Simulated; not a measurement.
**LiRh under changes of volume**

One of the cells (13.179 Å³/atom); the others are scaled copies at fixed shape and fractional positions:

```
Rh Li
1.0
     2.65230    0.00000    0.00000
    -1.32615    2.29696    0.00000
     0.00000    0.00000    4.32660
Rh Li
1 1
Direct
  0.66667 0.33333 0.00000
  0.00000 0.00000 0.50000
```

The cell comes from a database or a generator and needn't be the stable form of this composition.

| Item | Value |
| --- | --- |
| Program | unnamed code |
| Functional | LDA |
| Potentials or basis | built-in PAW |
| Cutoff | 420 eV (not typed: the program's choice for these potentials) |
| k mesh | 11 × 11 × 6 |
| Occupations | fermi-dirac, width 0.05 eV |
| Spin | no spin polarisation |

```csv
volume (Å³/atom),energy over the lowest point (meV/atom),pressure (GPa)
12.389,0.00,1.1
12.652,0.73,-1.8
12.916,6.04,-4.4
13.179,15.40,-6.8
13.443,?,?
13.707,44.47,-10.6
13.970,63.39,-12.2
```

Q: What does the run at 13.443 Å³/atom give?

A: Energy over the lowest point 28.35 meV/atom; pressure -8.8 GPa.

Worked out: A Birch-Murnaghan fit of order 3 (a polynomial in V^(-2/3)) to the other rows has its minimum at 12.48 Å³/atom with B0 = V·E''(V) = 142 GPa and B' = 4.7 at fixed shape and positions, which overstates the stiffness. It gives 28.34 meV/atom at 13.443 Å³/atom, against the run's 28.35, and -dE/dV = -8.9 GPa, against -8.8.

Energies are extrapolated to zero smearing.

Caveats: the PAW data sets come from PBE, with cores solved anew for the run's functional, which leaves a small shift of forces and pressure.

Timing: 7 timed runs behind this (LDA single point; inputs of 2 atoms) took 1.2 to 1.6 s of wall time each (median 1.2 s), on 2 threads of Arm Neoverse V1. Launch command: `dft run input.yaml --threads 2 --pin off --max-ram 5120MiB --backend cpu --events-out ev --progress --plain --runs-dir out`. The hosts were shared, and the program was a development build.
